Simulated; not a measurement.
# BGeH₃ (triplet): correlated methods under varied settings at a displaced geometry (v1)

What do other methods and options give for BGeH₃ (triplet) at this geometry, and how long do they take?

Program: an electronic-structure code, Gaussian basis. Level of theory: the settings change from run to run. These are calculated values, not measurements.

23 further runs of the same task are left out: 1 for a mislabelled method, 2 for a known fault of the program, 8 that didn't finish, 12 set aside as unsound or not needed.

## (1) What is computed

The geometry is a PBE0/def2-TZVP stationary point (not a proven minimum) with its atoms shifted at random (size 0.040 Å). No spin-orbit coupling is included. The filled d shell of Ge may be among the frozen orbitals whatever the setting's name suggests; the logs give the count.

5 atoms, charge 0, spin multiplicity 3.

Atoms are counted from 1 here; the program's logs count them from 0.

Bond lengths: Ge1–B2 2.053 Å, Ge1–H3 1.576 Å, Ge1–H4 1.591 Å, Ge1–H5 1.475 Å. Angles: B2–Ge1–H3 111.0°, B2–Ge1–H4 101.4°, B2–Ge1–H5 110.8°, H3–Ge1–H4 112.3°, H3–Ge1–H5 113.7°, H4–Ge1–H5 106.9°.

## (2) HF/6-31G

The input, in.yaml:

```yaml
crystal:
  periodic: [false, false, false]
  atoms:
    - {symbol: Ge, position_ang: [-0.000115, 0.001784, 0.240328]}
    - {symbol: B, position_ang: [0.030064, -0.014356, -1.812222]}
    - {symbol: H, position_ang: [0.697387, 1.297185, 0.803946]}
    - {symbol: H, position_ang: [-1.563966, -0.017956, 0.531516]}
    - {symbol: H, position_ang: [0.552381, -1.253836, 0.782258]}
basis:
  gaussian: {orbitals: 6-31G}
magnetization: {spin_polarized: false, initial_magnetization: 2}
hamiltonian: {xc: hf}
scf: {lower_state_search: light}
output: {orbitals: {seedname: orbitals}}
```

The run is started by

```console
$ dft run in.yaml --threads 1 --pin off --events-out ev --progress --plain --max-ram 2393MiB
```

Standard output:

```text
Functional definition: HF
  name "HF"
  cite "Fock, Z. Phys. 61, 126 (1930) doi:10.1007/BF01340294"
  parent pbe
  exchange = exact_x
  correlation = 0
472 factors; integrals over basis functions are off by at most 4.5e-4 eV
mean field evaluation 1: about -57177.0850 eV, gradient 1.0e1 eV
mean field evaluation 2: about -57177.1196 eV, gradient 1.0e1 eV
mean field evaluation 4: about -57178.7300 eV, gradient 2.1e0 eV
mean field evaluation 8: about -57178.8317 eV, gradient 2.4e-1 eV
mean field evaluation 16: about -57178.8326 eV, gradient 2.0e-5 eV
mean field evaluation 32: about -57178.8009 eV, gradient 8.5e-2 eV
mean field evaluation 64: about -57178.8309 eV, gradient 6.2e-2 eV
mean field evaluation 96: about -57178.8326 eV, gradient 2.7e-3 eV
mean field -57178.83257007 eV, -2101.2833397455 hartree, gradient 2.8e-6 eV, S^2 2.000000; 3 other end points of the search recorded, 0 dependent functions left out
reference -57178.83257007 eV, -2101.2833397455 hartree; 21, 19 occupied and 23, 25 virtual orbitals, 472 factors
Total energy: -57178.83257007 eV, -2101.2833397455 hartree
```

Run time: 0.99 s. Hardware: 1 thread of Arm Neoverse V1, shared host.

## (3) NEVPT2(4,4)/cc-pVDZ

in.yaml: that of step 2 with these lines changed.

```diff
@@ -9,6 +9,5 @@
 basis:
-  gaussian: {orbitals: 6-31G}
+  gaussian: {orbitals: cc-pVDZ, fitting: {mean_field: def2-universal-jkfit}}
 magnetization: {spin_polarized: false, initial_magnetization: 2}
-hamiltonian: {xc: hf}
-scf: {lower_state_search: light}
-output: {orbitals: {seedname: orbitals}}
+correlation: {method: sc_nevpt2, electrons: outside_noble_gas, active_space: {window: {electrons: 4, orbitals: 4}}}
+output: {forces: true}
```

The command is unchanged.

Standard output, cut to the lines that bear on the results:

```text
Functional definition: HF
  name "HF"
  cite "Fock, Z. Phys. 61, 126 (1930) doi:10.1007/BF01340294"
  parent pbe
[...]
395 factors; integrals over basis functions are off by at most 4.0e-1 eV
[...]
mean field -57187.82791184 eV, -2101.6139124581 hartree, gradient 1.6e-6 eV, S^2 2.000000; 4 other end points of the search recorded, 0 dependent functions left out
reference -57187.82791184 eV, -2101.6139124581 hartree; 21, 19 occupied and 35, 37 virtual orbitals, 395 factors
state -57188.23776944 eV, -2101.6289744470 hartree
state -57188.23776944 eV, -2101.6289744470 hartree; corrected -57191.50922280 eV, -2101.7491981407 hartree
[...]
Total energy: -57191.50922280 eV, -2101.7491981407 hartree
Atom 0 at    -0.000115     0.001784     0.240328 Å, force    -0.796101     1.378315    -0.209074 eV/Å
Atom 1 at     0.030064    -0.014356    -1.812222 Å, force    -0.000885     0.016901    -0.347206 eV/Å
Atom 2 at     0.697387     1.297185     0.803946 Å, force    -0.315410    -0.592515    -0.055883 eV/Å
Atom 3 at    -1.563966    -0.017956     0.531516 Å, force     0.473336     0.172027    -0.009186 eV/Å
Atom 4 at     0.552381    -1.253836     0.782258 Å, force     0.639060    -0.974728     0.621349 eV/Å
Dipole moment:     0.028388    -0.010718     0.140360 e Å
```

Run time: 3.3 s. Hardware: 1 thread of Arm Neoverse V1, shared host.

From the report: 36 determinants; active occupations 1.97, 1.00, 1.00, 0.03.

## (4) BCCD(T) on UHF/cc-pVDZ

The input, in.yaml:

```yaml
crystal:
  periodic: [false, false, false]
  atoms:
    - {symbol: Ge, position_ang: [-0.000115, 0.001784, 0.240328]}
    - {symbol: B, position_ang: [0.030064, -0.014356, -1.812222]}
    - {symbol: H, position_ang: [0.697387, 1.297185, 0.803946]}
    - {symbol: H, position_ang: [-1.563966, -0.017956, 0.531516]}
    - {symbol: H, position_ang: [0.552381, -1.253836, 0.782258]}
basis:
  gaussian: {orbitals: cc-pVDZ}
magnetization: {spin_polarized: true, initial_magnetization: 2}
correlation: {method: bccd_t, electrons: outside_noble_gas}
output: {forces: true}
```

The command is unchanged.

Standard output, cut to the lines that bear on the results:

```text
Functional definition: HF
  name "HF"
  cite "Fock, Z. Phys. 61, 126 (1930) doi:10.1007/BF01340294"
  parent pbe
[...]
588 factors; integrals over basis functions are off by at most 8.9e-4 eV
[...]
mean field -57187.87920389 eV, -2101.6157974063 hartree, gradient 3.3e-6 eV, S^2 2.004531; 6 other end points of the search recorded, 0 dependent functions left out
determinant -57187.87920389 eV, -2101.6157974063 hartree, with singles and doubles -57192.57585958 eV, -2101.7883963193 hartree
determinant -57187.80863535 eV, -2101.6132040603 hartree, with singles and doubles -57192.49947910 eV, -2101.7855893883 hartree
determinant -57185.71752341 eV, -2101.5363571138 hartree, with singles and doubles -57190.31787568 eV, -2101.7054169417 hartree
determinant -57187.87920389 eV, -2101.6157974063 hartree, with singles and doubles -57192.57644680 eV, -2101.7884178993 hartree
[...]
reference -57187.87920389 eV, -2101.6157974063 hartree; 6, 4 occupied and 35, 37 virtual orbitals, 588 factors
second order -3.66189635 eV of doubles, -0.00000000 eV of singles
cycle   1  -4.69531057 eV  change    1.9e-3 eV  update   4.2e-3
[...]
cycle  22  -4.69359837 eV  change    1.0e-8 eV  update   2.7e-8
perturbative correction -0.12216840 eV, -0.0044896060 hartree
[...]
Total energy: -57192.69497067 eV, -2101.7927735711 hartree
Atom 0 at    -0.000115     0.001784     0.240328 Å, force    -1.038309     1.343406    -0.096202 eV/Å
Atom 1 at     0.030064    -0.014356    -1.812222 Å, force    -0.011291     0.015220    -0.513091 eV/Å
Atom 2 at     0.697387     1.297185     0.803946 Å, force    -0.234597    -0.455617     0.001605 eV/Å
Atom 3 at    -1.563966    -0.017956     0.531516 Å, force     0.610225     0.163381    -0.053161 eV/Å
Atom 4 at     0.552381    -1.253836     0.782258 Å, force     0.673971    -1.066389     0.660850 eV/Å
Dipole moment:     0.040187    -0.009317     0.162705 e Å
```

Run time: 14 s. Hardware: 1 thread of Arm Neoverse V1, shared host.

From the report: ⟨S²⟩ of the determinant 2.005 (pure triplet: 2.00); correlation -4.8158 eV; largest double amplitude 0.06.

## (5) CCSD(T) on UHF/cc-pVDZ

in.yaml: that of step 4 with these lines changed.

```diff
@@ -11,3 +11,4 @@
 magnetization: {spin_polarized: true, initial_magnetization: 2}
-correlation: {method: bccd_t, electrons: outside_noble_gas}
-output: {forces: true}
+hamiltonian: {pseudopotentials: {relativity: none}}
+correlation: {method: ccsd_t, electrons: outside_noble_gas}
+accuracy: high
```

The command is unchanged.

Standard output, cut to the lines that bear on the results:

```text
Functional definition: HF
  name "HF"
  cite "Fock, Z. Phys. 61, 126 (1930) doi:10.1007/BF01340294"
  parent pbe
[...]
1258 factors; integrals over basis functions are off by at most 4.4e-9 eV
[...]
mean field -57187.87933171 eV, -2101.6158021035 hartree, gradient 8.8e-8 eV, S^2 2.004531; 6 other end points of the search recorded, 0 dependent functions left out
determinant -57187.87933171 eV, -2101.6158021035 hartree, with singles and doubles -57192.57598934 eV, -2101.7884010877 hartree
determinant -57187.80876498 eV, -2101.6132088240 hartree, with singles and doubles -57192.49961057 eV, -2101.7855942197 hartree
determinant -57185.71766049 eV, -2101.5363621514 hartree, with singles and doubles -57190.31800543 eV, -2101.7054217098 hartree
determinant -57187.87933171 eV, -2101.6158021035 hartree, with singles and doubles -57192.57657683 eV, -2101.7884226778 hartree
determinant -57187.80876498 eV, -2101.6132088240 hartree, with singles and doubles -57192.50018429 eV, -2101.7856153037 hartree
15 core orbitals not correlated: weight in the atoms' cores, before any rotation towards them, 0.999 or more for the frozen orbitals, at most 0.000 for the correlated occupied ones
reference -57187.87933171 eV, -2101.6158021035 hartree; 6, 4 occupied and 35, 37 virtual orbitals, 1258 factors
second order -3.66193064 eV of doubles, -0.00000000 eV of singles
cycle   1  -4.69724937 eV  change   -4.3e-6 eV  update   3.0e-6
[...]
cycle  20  -4.69725278 eV  change  -4.8e-10 eV  update  6.0e-10
perturbative correction -0.11755830 eV, -0.0043201880 hartree
Total energy: -57192.69414280 eV, -2101.7927431473 hartree
```

It took 13 s on 1 thread of Arm Neoverse V1, shared host.

From the report: ⟨S²⟩ of the determinant 2.005 (pure triplet: 2.00); correlation -4.8148 eV; T1 0.021; largest double amplitude 0.06.

## (6) MRCISD+Q(relaxed)(2,7)/STO-3G

in.yaml: that of step 5 with these lines changed.

```diff
@@ -9,6 +9,4 @@
 basis:
-  gaussian: {orbitals: cc-pVDZ}
-magnetization: {spin_polarized: true, initial_magnetization: 2}
-hamiltonian: {pseudopotentials: {relativity: none}}
-correlation: {method: ccsd_t, electrons: outside_noble_gas}
-accuracy: high
+  gaussian: {orbitals: STO-3G}
+magnetization: {spin_polarized: false, initial_magnetization: 2}
+correlation: {method: fic_mrcisd_q_relaxed, electrons: outside_noble_gas, active_space: {window: {electrons: 2, orbitals: 7}}}
```

The command is unchanged.

Standard output, cut to the lines that bear on the results:

```text
Functional definition: HF
  name "HF"
  cite "Fock, Z. Phys. 61, 126 (1930) doi:10.1007/BF01340294"
  parent pbe
[...]
283 factors; integrals over basis functions are off by at most 3.4e-5 eV
[...]
mean field -56537.01275771 eV, -2077.6968966820 hartree, gradient 2.0e-6 eV, S^2 2.000000; 4 other end points of the search recorded, 0 dependent functions left out
reference -56537.01275771 eV, -2077.6968966820 hartree; 21, 19 occupied and 5, 7 virtual orbitals, 283 factors
state -56537.02005090 eV, -2077.6971647020 hartree
contracted CI cycle   1: correlation 0.00000000 eV, 0.0000000000 hartree, residual 7.96e0 eV
contracted CI cycle   2: correlation -1.83738240 eV, -0.0675225576 hartree, residual 1.49e0 eV
contracted CI cycle   3: correlation -1.89338834 eV, -0.0695807382 hartree, residual 3.82e-1 eV
contracted CI cycle   4: correlation -1.89790544 eV, -0.0697467385 hartree, residual 1.12e-1 eV
contracted CI cycle   5: correlation -1.89829064 eV, -0.0697608942 hartree, residual 3.76e-2 eV
contracted CI cycle   6: correlation -1.89833081 eV, -0.0697623705 hartree, residual 1.13e-2 eV
contracted CI cycle   7: correlation -1.89833448 eV, -0.0697625054 hartree, residual 3.37e-3 eV
contracted CI cycle   8: correlation -1.89833481 eV, -0.0697625174 hartree, residual 1.06e-3 eV
state -56537.02005090 eV, -2077.6971647020 hartree; corrected -56539.03656249 eV, -2077.7712701361 hartree
Total energy: -56539.03656249 eV, -2077.7712701361 hartree
```

Wall time 0.81 s (1 thread of Arm Neoverse V1, shared host).

From the report: 49 determinants; active occupations 1.00, 1.00, 0.00, 0.00, 0.00, 0.00, 0.00.

## (7) MP2 on ROHF/cc-pVDZ

in.yaml: that of step 6 with these lines changed.

```diff
@@ -9,4 +9,4 @@
 basis:
-  gaussian: {orbitals: STO-3G}
+  gaussian: {orbitals: cc-pVDZ}
 magnetization: {spin_polarized: false, initial_magnetization: 2}
-correlation: {method: fic_mrcisd_q_relaxed, electrons: outside_noble_gas, active_space: {window: {electrons: 2, orbitals: 7}}}
+correlation: {method: mp2, electrons: outside_noble_gas}
```

Same command.

Standard output, cut to the lines that bear on the results:

```text
Functional definition: HF
  name "HF"
  cite "Fock, Z. Phys. 61, 126 (1930) doi:10.1007/BF01340294"
  parent pbe
[...]
588 factors; integrals over basis functions are off by at most 8.9e-4 eV
[...]
mean field -57187.82867088 eV, -2101.6139403523 hartree, gradient 4.4e-6 eV, S^2 2.000000; 4 other end points of the search recorded, 0 dependent functions left out
[...]
15 core orbitals not correlated: weight in the atoms' cores, before any rotation towards them, 0.999 or more for the frozen orbitals, at most 0.000 for the correlated occupied ones
reference -57187.82867088 eV, -2101.6139403523 hartree; 6, 4 occupied and 35, 37 virtual orbitals, 588 factors
second order -3.66929201 eV of doubles, -0.03502229 eV of singles
Total energy: -57191.53298517 eV, -2101.7500713917 hartree
```

Run time: 3 s. Hardware: 1 thread of Arm Neoverse V1, shared host.

## (8) NEVPT2(2,4)/cc-pVDZ

in.yaml: that of step 7 with these lines changed.

```diff
@@ -11,2 +11,2 @@
 magnetization: {spin_polarized: false, initial_magnetization: 2}
-correlation: {method: mp2, electrons: outside_noble_gas}
+correlation: {method: sc_nevpt2, electrons: outside_noble_gas, active_space: {window: {electrons: 2, orbitals: 4}}}
```

Launched as before.

Standard output:

```text
Functional definition: HF
  name "HF"
  cite "Fock, Z. Phys. 61, 126 (1930) doi:10.1007/BF01340294"
  parent pbe
  exchange = exact_x
  correlation = 0
588 factors; integrals over basis functions are off by at most 8.9e-4 eV
mean field evaluation 1: about -57186.0613 eV, gradient 1.0e1 eV
mean field evaluation 2: about -57186.0819 eV, gradient 1.0e1 eV
mean field evaluation 4: about -57187.7365 eV, gradient 1.7e0 eV
mean field evaluation 8: about -57187.8282 eV, gradient 1.6e-1 eV
mean field evaluation 16: about -57186.7881 eV, gradient 7.6e0 eV
mean field evaluation 32: about -57187.8279 eV, gradient 4.1e-2 eV
mean field -57187.82867088 eV, -2101.6139403523 hartree, gradient 4.4e-6 eV, S^2 2.000000; 4 other end points of the search recorded, 0 dependent functions left out
reference -57187.82867088 eV, -2101.6139403523 hartree; 21, 19 occupied and 35, 37 virtual orbitals, 588 factors
state -57187.93334402 eV, -2101.6177870191 hartree
state -57187.93334402 eV, -2101.6177870191 hartree; corrected -57191.50499174 eV, -2101.7490426519 hartree
Total energy: -57191.50499174 eV, -2101.7490426519 hartree
```

It took 4.8 s on 1 thread of Arm Neoverse V1, shared host.

From the report: 16 determinants; active occupations 1.00, 1.00, 0.00, 0.00.

## (9) CCSD(T) on ROHF/cc-pVDZ

in.yaml: that of step 8 with these lines changed.

```diff
@@ -11,2 +11,3 @@
 magnetization: {spin_polarized: false, initial_magnetization: 2}
-correlation: {method: sc_nevpt2, electrons: outside_noble_gas, active_space: {window: {electrons: 2, orbitals: 4}}}
+correlation: {method: ccsd_t, electrons: outside_noble_gas}
+accuracy: high
```

Same command.

Standard output, cut to the lines that bear on the results:

```text
Functional definition: HF
  name "HF"
  cite "Fock, Z. Phys. 61, 126 (1930) doi:10.1007/BF01340294"
  parent pbe
[...]
1258 factors; integrals over basis functions are off by at most 4.4e-9 eV
[...]
mean field -57187.82879849 eV, -2101.6139450420 hartree, gradient 2.8e-8 eV, S^2 2.000000; 7 other end points of the search recorded, 0 dependent functions left out
[...]
determinant -57187.82879849 eV, -2101.6139450420 hartree, with singles and doubles -57192.57423882 eV, -2101.7883367575 hartree
determinant -57187.75743484 eV, -2101.6113224762 hartree, with singles and doubles -57192.49782487 eV, -2101.7855285967 hartree
determinant -57185.08968350 eV, -2101.5132844227 hartree, with singles and doubles -57190.33652084 eV, -2101.7061021385 hartree
determinant -57187.82879849 eV, -2101.6139450420 hartree, with singles and doubles -57192.57483254 eV, -2101.7883585764 hartree
determinant -57187.75743484 eV, -2101.6113224762 hartree, with singles and doubles -57192.49839367 eV, -2101.7855494997 hartree
15 core orbitals not correlated: weight in the atoms' cores, before any rotation towards them, 0.999 or more for the frozen orbitals, at most 0.000 for the correlated occupied ones
reference -57187.82879849 eV, -2101.6139450420 hartree; 6, 4 occupied and 35, 37 virtual orbitals, 1258 factors
second order -3.66932649 eV of doubles, -0.03502238 eV of singles
cycle   1  -4.74603927 eV  change   -5.2e-6 eV  update   3.2e-6
[...]
cycle  20  -4.74604330 eV  change  -5.9e-10 eV  update  4.6e-10
perturbative correction -0.11856005 eV, -0.0043570016 hartree
Total energy: -57192.69340184 eV, -2101.7927159178 hartree
```

Wall time 15 s (1 thread of Arm Neoverse V1, shared host).

From the report: correlation -4.8646 eV; T1 0.024; largest double amplitude 0.06.

## (10) CCSD on ROHF/cc-pVDZ

in.yaml: that of step 9 with these lines changed.

```diff
@@ -9,5 +9,5 @@
 basis:
-  gaussian: {orbitals: cc-pVDZ}
+  gaussian: {orbitals: cc-pVDZ, fitting: {mean_field: def2-universal-jkfit}}
 magnetization: {spin_polarized: false, initial_magnetization: 2}
-correlation: {method: ccsd_t, electrons: outside_noble_gas}
-accuracy: high
+correlation: {method: ccsd, electrons: outside_noble_gas}
+output: {forces: true}
```

The command is unchanged.

Standard output, cut to the lines that bear on the results:

```text
Functional definition: HF
  name "HF"
  cite "Fock, Z. Phys. 61, 126 (1930) doi:10.1007/BF01340294"
  parent pbe
[...]
395 factors; integrals over basis functions are off by at most 4.0e-1 eV
[...]
mean field -57187.82791184 eV, -2101.6139124581 hartree, gradient 1.6e-6 eV, S^2 2.000000; 7 other end points of the search recorded, 0 dependent functions left out
[...]
determinant -57187.82791184 eV, -2101.6139124581 hartree, with singles and doubles -57192.57144655 eV, -2101.7882341435 hartree
determinant -57187.75659307 eV, -2101.6112915418 hartree, with singles and doubles -57192.49506572 eV, -2101.7854271996 hartree
determinant -57185.08884577 eV, -2101.5132536366 hartree, with singles and doubles -57190.33403862 eV, -2101.7060109186 hartree
determinant -57187.82791184 eV, -2101.6139124581 hartree, with singles and doubles -57192.57204005 eV, -2101.7882559542 hartree
[...]
reference -57187.82791184 eV, -2101.6139124581 hartree; 6, 4 occupied and 35, 37 virtual orbitals, 395 factors
second order -3.66159000 eV of doubles, -0.03501901 eV of singles
cycle   1  -4.74413329 eV  change   -5.1e-6 eV  update   3.2e-6
[...]
cycle  10  -4.74413726 eV  change   -7.4e-9 eV  update   2.5e-8
[...]
Total energy: -57192.57204909 eV, -2101.7882562866 hartree
Atom 0 at    -0.000115     0.001784     0.240328 Å, force    -1.056592     1.342921    -0.095208 eV/Å
Atom 1 at     0.030064    -0.014356    -1.812222 Å, force    -0.003226     0.016616    -0.495024 eV/Å
Atom 2 at     0.697387     1.297185     0.803946 Å, force    -0.246697    -0.480343    -0.010918 eV/Å
Atom 3 at    -1.563966    -0.017956     0.531516 Å, force     0.637817     0.166065    -0.050139 eV/Å
Atom 4 at     0.552381    -1.253836     0.782258 Å, force     0.668698    -1.045259     0.651290 eV/Å
Dipole moment:     0.042156    -0.009334     0.158246 e Å
```

Run time: 9 s. Hardware: 1 thread of Arm Neoverse V1, shared host.

From the report: correlation -4.7441 eV; T1 0.024; largest double amplitude 0.06.

## (11) All runs side by side


```
                        level         correlated  functions  energy (eV)  from UCCSDT(Q) (meV)    time
                     HF/6-31G                            44  -57178.8326                        0.99 s
          NEVPT2(4,4)/cc-pVDZ  outside noble gas         56  -57191.5092                1220.7   3.3 s
       BCCD(T) on UHF/cc-pVDZ  outside noble gas         56  -57192.6950                  35.0    14 s
       CCSD(T) on UHF/cc-pVDZ  outside noble gas         56  -57192.6941                          13 s
MRCISD+Q(relaxed)(2,7)/STO-3G  outside noble gas         26  -56539.0366                        0.81 s
          MP2 on ROHF/cc-pVDZ  outside noble gas         56  -57191.5330                1197.0     3 s
          NEVPT2(2,4)/cc-pVDZ  outside noble gas         56  -57191.5050                1225.0   4.8 s
      CCSD(T) on ROHF/cc-pVDZ  outside noble gas         56  -57192.6934                  36.5    15 s
         CCSD on ROHF/cc-pVDZ  outside noble gas         56  -57192.5720                 157.9     9 s
```

## (12) Outcome

| quantity | value |
| --- | --- |
| runs | 9 |
| quickest | MRCISD+Q(relaxed)(2,7)/STO-3G, 0.81 s |
| slowest | CCSD(T) on ROHF/cc-pVDZ, 15 s |

In words: Total energies in different bases, with other cores or another treatment of relativity can't be set against each other. CCSD(T) on ROHF/cc-pVDZ took 19 times as long as MRCISD+Q(relaxed)(2,7)/STO-3G; the jobs differ in more than the method. Among the correlated runs with a miss given, it spans +35 to +1225 meV.
